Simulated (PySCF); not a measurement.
# IBr (iodine monobromide): M06-L/def2-TZVP (core potential)

What is the vertical singlet–triplet gap of IBr (iodine monobromide) at M06-L/def2-TZVP (core potential)? Input form: a Python script.

The calculation is run with PySCF 2.14.0.

2 further runs of the same task are left out: 2 set aside as unsound or not needed.

**The experiment to reproduce.**

From NIST CCCBDB, for the gas: dipole moment 0.74 D.

How close the calculation comes is told below.

### 1 The structure to begin with

The species is IBr (2 atoms), meant as a singlet with charge 0. As SMILES, `BrI`. Geometry: relaxed at PBE0-D4/def2-TZVP.

Bond lengths: Br1–I2 2.464 Å.

### 2 The energy at M06-L/def2-TZVP (core potential)

Contents of job.py:

```python
# iodine monobromide
from pyscf import gto, dft

mol = gto.Mole()
mol.atom = '''
Br       0.000000       0.000000      -0.002890
I        0.000000       0.000000       2.460860
'''
mol.max_memory = 1860
mol.charge = 0
mol.ecp = {'I': 'def2-svp'}
mol.verbose = 4
mol.basis = 'def2-tzvp'
mol.build()

calc0 = dft.RKS(mol)
calc0.xc = 'm06-l'
calc0.conv_tol = 1e-10
calc0.grids.level = 5
calc0.kernel()
if not calc0.converged:
    calc0 = calc0.newton().run(calc0.mo_coeff, calc0.mo_occ)

energy = calc0.e_tot
print(f'total energy: {energy:.8f} hartree')
```

Launch:

```bash
$ OMP_NUM_THREADS=1 python job.py
```

Log:

```text
PySCF version 2.14.0

[INPUT] num. atoms = 2
[INPUT] num. electrons = 60
[INPUT] charge = 0
[INPUT] spin (= nelec alpha-beta = 2S) = 0
[INPUT] symmetry False subgroup None
[INPUT] Mole.unit = angstrom
[INPUT] Symbol           X                Y                Z      unit          X                Y                Z       unit  Magmom
[INPUT]  1 Br     0.000000000000   0.000000000000  -0.002890000000 AA    0.000000000000   0.000000000000  -0.005461308500 Bohr   0.0
[INPUT]  2 I      0.000000000000   0.000000000000   2.460860000000 AA    0.000000000000   0.000000000000   4.650351430897 Bohr   0.0

nuclear repulsion = 187.937111945205
number of shells = 32
number of NR pGTOs = 198
number of NR cGTOs = 98
basis = def2-tzvp
ecp = {'I': 'def2-svp'}

******** <class 'pyscf.dft.rks.RKS'> ********
method = RKS
initial guess = minao
damping factor = 0
level_shift factor = 0
DIIS = <class 'pyscf.scf.diis.CDIIS'>
diis_start_cycle = 1
diis_space = 8
diis_damp = 0
SCF conv_tol = 1e-10
SCF conv_tol_grad = None
SCF max_cycles = 50
direct_scf = True
direct_scf_tol = 1e-13
XC library pyscf.dft.libxc version 7.0.0
    S. Lehtola, C. Steigemann, M. J.T. Oliveira, and M. A.L. Marques.,  SoftwareX 7, 1–5 (2018)
XC functionals = m06-l
    Y. Zhao and D. G. Truhlar.,  Theor. Chem. Acc. 120, 215 (2008)
radial grids:
    Treutler-Ahlrichs [JCP 102, 346 (1995); DOI:10.1063/1.469408] (M4) radial grids

becke partition: Becke, JCP 88, 2547 (1988); DOI:10.1063/1.454033
pruning grids: <function nwchem_prune>
grids dens level: 5
symmetrized grids: False
atomic radii adjust function: <function treutler_atomic_radii_adjust>
small_rho_cutoff = 0
Set gradient conv threshold to 1e-05
Initial guess from minao.
tot grids = 91560
init E= -2828.89570929255
  HOMO = -0.617809841288276  LUMO = -0.610805873913004  gap/eV = 0.19059
cycle= 1 E= -2869.40862428571  delta_E= -40.5  |g|= 3.61  |ddm|= 18.6

WARN: HOMO 0.0672557767189603 == LUMO 0.0672557767191387

cycle= 2 E= -2863.30728417381  delta_E=  6.1  |g|= 5.42  |ddm|= 17.4
  HOMO = -0.149925892621499  LUMO = -0.0762129031036808  gap/eV = 2.00583
cycle= 3 E= -2871.50637567458  delta_E= -8.2  |g|= 1.11  |ddm|= 15.7
  HOMO = -0.185536604116399  LUMO = -0.128371217886083  gap/eV = 1.55555
cycle= 4 E= -2871.47869085033  delta_E= 0.0277  |g|= 1.29  |ddm|=  2.4
  HOMO = -0.207144989163476  LUMO = -0.129328308759193  gap/eV = 2.11750
cycle= 5 E= -2871.89835901769  delta_E= -0.42  |g|= 0.357  |ddm|= 1.15
  HOMO = -0.236222425469044  LUMO = -0.144937623537724  gap/eV = 2.48399
cycle= 6 E= -2871.94448347921  delta_E= -0.0461  |g|= 0.117  |ddm|= 0.433
  HOMO = -0.238446422923918  LUMO = -0.143789125535956  gap/eV = 2.57576
cycle= 7 E= -2871.94649481926  delta_E= -0.00201  |g|= 0.0311  |ddm|= 0.11
  HOMO = -0.237175498398759  LUMO = -0.142497552450404  gap/eV = 2.57632
cycle= 8 E= -2871.94667003131  delta_E= -0.000175  |g|= 0.00675  |ddm|= 0.0356
  HOMO = -0.237335586884311  LUMO = -0.142553379077482  gap/eV = 2.57916
cycle= 9 E= -2871.94668011156  delta_E= -1.01e-05  |g|= 0.000807  |ddm|= 0.00644
  HOMO = -0.23739268838527  LUMO = -0.142582308353487  gap/eV = 2.57992
cycle= 10 E= -2871.94668030968  delta_E= -1.98e-07  |g|= 0.000276  |ddm|= 0.00135
  HOMO = -0.237408836405342  LUMO = -0.142600577300581  gap/eV = 2.57986
cycle= 11 E= -2871.94668032737  delta_E= -1.77e-08  |g|= 3.66e-05  |ddm|= 0.000282
  HOMO = -0.237402178817191  LUMO = -0.142593859145035  gap/eV = 2.57987
cycle= 12 E= -2871.94668032769  delta_E= -3.2e-10  |g|= 1.35e-05  |ddm|= 6.46e-05
  HOMO = -0.237403108789662  LUMO = -0.142595094348168  gap/eV = 2.57986
cycle= 13 E= -2871.94668032773  delta_E= -3.68e-11  |g|= 1.76e-06  |ddm|= 1.86e-05
  HOMO = -0.237403272039396  LUMO = -0.142595262530845  gap/eV = 2.57986
Extra cycle  E= -2871.94668032774  delta_E= -1.14e-11  |g|= 1.86e-06  |ddm|= 4.69e-06
converged SCF energy = -2871.94668032774
total energy: -2871.94668033 hartree
```

Run time: 29 s. Hardware: 1 thread of Arm Neoverse N1, shared host; peak memory 0.5 GiB.

### 3 The triplet, same level

Contents of run.py:

```python
from pyscf import gto, dft

mol = gto.Mole()
mol.atom = '''
Br   0.000000   0.000000  -0.002890
I    0.000000   0.000000   2.460860
'''
mol.charge = 0
mol.basis = 'def2-tzvp'
mol.max_memory = 1860
mol.ecp = {'I': 'def2-svp'}
mol.verbose = 4
mol.spin = 2
mol.build()

mf = dft.UKS(mol, xc='m06-l')
mf.conv_tol = 1e-10
mf.grids.level = 5
mf.kernel()
if not mf.converged:
    mf = mf.newton().run(mf.mo_coeff, mf.mo_occ)

etot = mf.e_tot
print('Final energy', etot)
```

Launch:

```bash
$ OMP_NUM_THREADS=1 python run.py
```

Log:

```text
PySCF version 2.14.0

[INPUT] num. atoms = 2
[INPUT] num. electrons = 60
[INPUT] charge = 0
[INPUT] spin (= nelec alpha-beta = 2S) = 2
[INPUT] symmetry False subgroup None
[INPUT] Mole.unit = angstrom
[INPUT] Symbol           X                Y                Z      unit          X                Y                Z       unit  Magmom
[INPUT]  1 Br     0.000000000000   0.000000000000  -0.002890000000 AA    0.000000000000   0.000000000000  -0.005461308500 Bohr   0.0
[INPUT]  2 I      0.000000000000   0.000000000000   2.460860000000 AA    0.000000000000   0.000000000000   4.650351430897 Bohr   0.0

nuclear repulsion = 187.937111945205
number of shells = 32
number of NR pGTOs = 198
number of NR cGTOs = 98
basis = def2-tzvp
ecp = {'I': 'def2-svp'}

******** <class 'pyscf.dft.uks.UKS'> ********
method = UKS
initial guess = minao
damping factor = 0
level_shift factor = 0
DIIS = <class 'pyscf.scf.diis.CDIIS'>
diis_start_cycle = 1
diis_space = 8
diis_damp = 0
SCF conv_tol = 1e-10
SCF conv_tol_grad = None
SCF max_cycles = 50
direct_scf = True
direct_scf_tol = 1e-13
number electrons alpha = 31  beta = 29
XC library pyscf.dft.libxc version 7.0.0
    S. Lehtola, C. Steigemann, M. J.T. Oliveira, and M. A.L. Marques.,  SoftwareX 7, 1–5 (2018)
XC functionals = m06-l
    Y. Zhao and D. G. Truhlar.,  Theor. Chem. Acc. 120, 215 (2008)
radial grids:
    Treutler-Ahlrichs [JCP 102, 346 (1995); DOI:10.1063/1.469408] (M4) radial grids

becke partition: Becke, JCP 88, 2547 (1988); DOI:10.1063/1.454033
pruning grids: <function nwchem_prune>
grids dens level: 5
symmetrized grids: False
atomic radii adjust function: <function treutler_atomic_radii_adjust>
small_rho_cutoff = 0
Set gradient conv threshold to 1e-05
tot grids = 91560
init E= -2828.89570929255
[... the frontier-level lines of each cycle are left out ...]



cycle= 1 E= -2869.30624366057  delta_E= -40.4  |g|= 2.56  |ddm|= 13.1
cycle= 2 E= -2862.12389174389  delta_E= 7.18  |g|= 3.99  |ddm|= 11.8


cycle= 3 E= -2871.3011065474  delta_E= -9.18  |g|= 0.855  |ddm|= 10.4


cycle= 4 E= -2871.20434495166  delta_E= 0.0968  |g|= 1.06  |ddm|= 2.03


cycle= 5 E= -2871.76847847348  delta_E= -0.564  |g|= 0.33  |ddm|= 0.851



cycle= 6 E= -2871.85475749503  delta_E= -0.0863  |g|= 0.17  |ddm|= 1.18


cycle= 7 E= -2871.87037748731  delta_E= -0.0156  |g|= 0.073  |ddm|= 1.11


cycle= 8 E= -2871.87292218924  delta_E= -0.00254  |g|= 0.037  |ddm|= 0.0574


cycle= 9 E= -2871.87381666735  delta_E= -0.000894  |g|= 0.0185  |ddm|= 0.0466


cycle= 10 E= -2871.87406041841  delta_E= -0.000244  |g|= 0.00436  |ddm|= 0.0331


cycle= 11 E= -2871.87407211876  delta_E= -1.17e-05  |g|= 0.00085  |ddm|= 0.00669


cycle= 12 E= -2871.87407271828  delta_E= -6e-07  |g|= 0.00041  |ddm|= 0.00218


cycle= 13 E= -2871.87407284224  delta_E= -1.24e-07  |g|= 9.57e-05  |ddm|= 0.000481


cycle= 14 E= -2871.87407284713  delta_E= -4.9e-09  |g|= 4.94e-05  |ddm|= 9.53e-05


cycle= 15 E= -2871.87407284904  delta_E= -1.9e-09  |g|= 6.1e-06  |ddm|= 8.37e-05


cycle= 16 E= -2871.87407284908  delta_E= -4.27e-11  |g|= 2.74e-06  |ddm|= 2.45e-05


Extra cycle  E= -2871.8740728491  delta_E= -2.14e-11  |g|= 3.63e-06  |ddm|= 3.04e-05
converged SCF energy = -2871.8740728491  <S^2> = 2.007319  2S+1 = 3.0048754
Final energy -2871.8740728490993
```

It took 63 s on 1 thread of Arm Neoverse N1, shared host; peak memory 0.52 GiB.

### 4 Summary of results

Level: M06-L/def2-TZVP (core potential).

| quantity | value |
| --- | --- |
| singlet: total energy | -2871.94668 Eh |
| singlet: dipole moment | 0.71 D |
| singlet: HOMO energy | -6.46 eV |
| singlet: LUMO energy | -3.88 eV |
| singlet: HOMO–LUMO gap | 2.58 eV |
| triplet: total energy | -2871.87407 Eh |
| triplet: dipole moment | 0.60 D |
| triplet: HOMO energy (highest over α and β) | -4.58 eV |
| triplet: ⟨S²⟩ | 2.007 |
| vertical energy of the triplet above the singlet | 1.976 eV |

What this shows: At this shape the triplet lies 1.98 eV (46 kcal/mol) above the singlet. At M06-L/def2-TZVP: The measured dipole moment is 0.74 D (NIST CCCBDB); the computed value is 0.03 D (4 %) too low.
